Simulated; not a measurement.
Mn3PdN, space group Pm-3m, a single point

With the program's Python interface.

At the Python prompt:
```pycon
>>> import dft as az
>>> from ase import Atoms
>>> from ase.data import atomic_numbers
>>> import numpy as np
>>> import spglib
>>> atoms = Atoms(
...     ['Mn', 'Mn', 'Mn', 'Pd', 'N'],
...     scaled_positions=[
...         [0.0, 0.5, 0.5],
...         [0.5, 0.0, 0.5],
...         [0.5, 0.5, 0.0],
...         [0.0, 0.0, 0.0],
...         [0.5, 0.5, 0.5],
...     ],
...     cell=[
...         [3.979, 0.0, 0.0],
...         [0.0, 3.979, 0.0],
...         [0.0, 0.0, 3.979],
...     ],
...     pbc=True,
... )
>>> atoms.set_initial_magnetic_moments([4, 4, 4, 0.0, 0.0])
>>> system = az.Crystal.from_ase(atoms)
>>> system.resolved().tree()['lattice']
((3.979, 0.0, 0.0), (0.0, 3.979, 0.0), (0.0, 0.0, 3.979))
>>> # the calculation
>>> setup = (
...     system.calculation()
...     .spin('collinear')
...     .pseudopotentials('nc')
...     .occupations(az.OccupationsMethod.COLD, width=0.2)
...     .kpoints(density=2.7)
...     .scf(tolerance=1e-09, algorithm='direct_min')
...     .functional('PBE')
...     .accuracy('low')
...     .stress()
...     .density()
... )
>>> res = setup.run(threads=1, backend='cpu')
DeckWarning: basis.ecutwfc = 1306.14654 eV, auto-derived from the records' recommended cutoffs: set by Mn (normal level)
DeckWarning: output.stress: scf.convergence.dr2_threshold = 1e-9 eV is looser than the 5e-10 eV advised for a printed stress (1e-10 eV for each atom of the cell: 5). What an SCF threshold leaves in a [...]
>>> data = res.report
>>> data['kpoints_frac'][:4]
[[0.0, 0.0, 0.0], [0.0, 0.0, 0.2], [0.0, 0.0, 0.4], [0.0, 0.2, 0.2]]
>>> data['n_iterations'], data['closed_by']
(21, 'deck_thresholds')
>>> data['free_energy_ev']
-13167.552854291882
>>> print('%-22s %14.5f eV' % ('F = E - TS', data['free_energy_ev']))
F = E - TS               -13167.55285 eV
>>> print('%-22s %14.5f eV' % ('E', data['internal_energy_ev']))
E                        -13167.56599 eV
>>> print('%-22s %14.5f eV' % ('Harris-Foulkes', data['harris_foulkes_ev']))
Harris-Foulkes           -13167.55285 eV
>>> print('%-22s %14.5f eV' % ('Fermi level', data['fermi_energy_ev']))
Fermi level                  16.00742 eV
>>> print(f'net moment {data["magnetization_mub"]:.3f} muB, absolute {data["absolute_magnetization_mub"]:.3f} muB')
net moment 9.824 muB, absolute 10.434 muB
>>> for index, (site, m) in enumerate(zip(res.lattice.sites, data['site_moments_mub'])):
...     print(f'  {index:2d} {site.symbol:2s} {m:7.3f}')
...
   0 Mn   2.818
   1 Mn   2.818
   2 Mn   2.818
   3 Pd   0.396
   4 N   -0.093
>>> spg_cell = (res.lattice.cell_ang, [s.position_frac for s in res.lattice.sites], [atomic_numbers[s.symbol] for s in res.lattice.sites])
>>> # the group found depends on the tolerance
>>> found = spglib.get_symmetry_dataset(spg_cell, symprec=1e-3)
>>> print(found.international, found.number, 'point group', found.pointgroup)
Pm-3m 221 point group m-3m
>>> for site, letter, group in zip(res.lattice.sites, found.wyckoffs, found.site_symmetry_symbols):
...     print(f'  {site.symbol:2s} Wyckoff {letter}  site symmetry {group}')
...
  Mn Wyckoff c  site symmetry 4/mm.m
  Mn Wyckoff c  site symmetry 4/mm.m
  Mn Wyckoff c  site symmetry 4/mm.m
  Pd Wyckoff a  site symmetry m-3m
  N  Wyckoff b  site symmetry m-3m
>>> # pressure is a third of the trace
>>> print('pressure by term (GPa)')
pressure by term (GPa)
>>> for term, tensor in data['stress_terms_gpa'].items():
...     if np.any(tensor):
...         print(f'  {term:28s} {np.trace(np.array(tensor)) / 3:12.3f}')
...
  kinetic                          9120.833
  hartree                          2567.359
  ewald                           -7398.308
  local_pseudopotential           -1691.875
  nonlocal_pseudopotential        -1043.401
  nlcc                            -2939.288
  xc                               1379.866
  scf_correction                     -0.000
  pulay_correction                    0.041
>>> print(f'  {"total":28s} {np.trace(np.array(data["stress_gpa"])) / 3:12.3f}')
  total                              -4.773
>>> terms = data['components']
>>> {name: round(terms[name], 3) for name in ('e_kinetic', 'e_hartree', 'e_xc', 'e_local', 'e_nonlocal')}
{'e_kinetic': 5379.441, 'e_hartree': 3028.442, 'e_xc': -2511.743, 'e_local': -9765.769, 'e_nonlocal': -570.936}
>>> rho = res.density()
>>> total = sum(ch.density_e_per_ang3 for ch in rho.channels[:2]) if len(rho.channels) < 3 else rho.channels[0].density_e_per_ang3
>>> print('grid', rho.dims, 'electrons', round(float(total.mean() * rho.cell_volume_ang3), 4))
grid (48, 48, 48) electrons 68.0
>>> profile = total.mean(axis=(0, 2))
>>> print('planar average along grid axis 1 (e/A^3):')
planar average along grid axis 1 (e/A^3):
>>> print(np.array2string(profile[:: max(len(profile) // 16, 1)], precision=4))
[2.0077 1.8023 0.8811 0.3729 0.2738 0.3636 0.8444 1.9595 2.27   1.9595
 0.8444 0.3636 0.2738 0.3729 0.8811 1.8023]
```

What to keep in mind:
- The settings weren't tested for convergence.
- The magnetic order follows from the starting moments and needn't be the lowest.
- Under cold or Methfessel-Paxton smearing the entropy term is a generalised one and can be negative.
- The mesh is modest for a metal, so energies can be off by several to tens of meV an atom and pressures by half a GPa or more; differences at equal mesh fare better.
- Only differences from the Fermi energy are physical; the zero of the scale is a convention.
- Pressure is positive in compression.
- The fields are valence quantities on the plane-wave grid; their values near the nuclei depend on the potentials.
- The structure is a deposited one; some such entries were measured under pressure or heat, so a shift against it needn't be the functional's error alone.
- Warnings are shown shortened and without file and line.
- Finished in 59 s on 1 thread of Intel(R) Xeon(R) 6975P-C (Granite Rapids), with other jobs on the host, peak memory 1 GiB.

(Lines on the test bed's own set-up are left out of the output.)
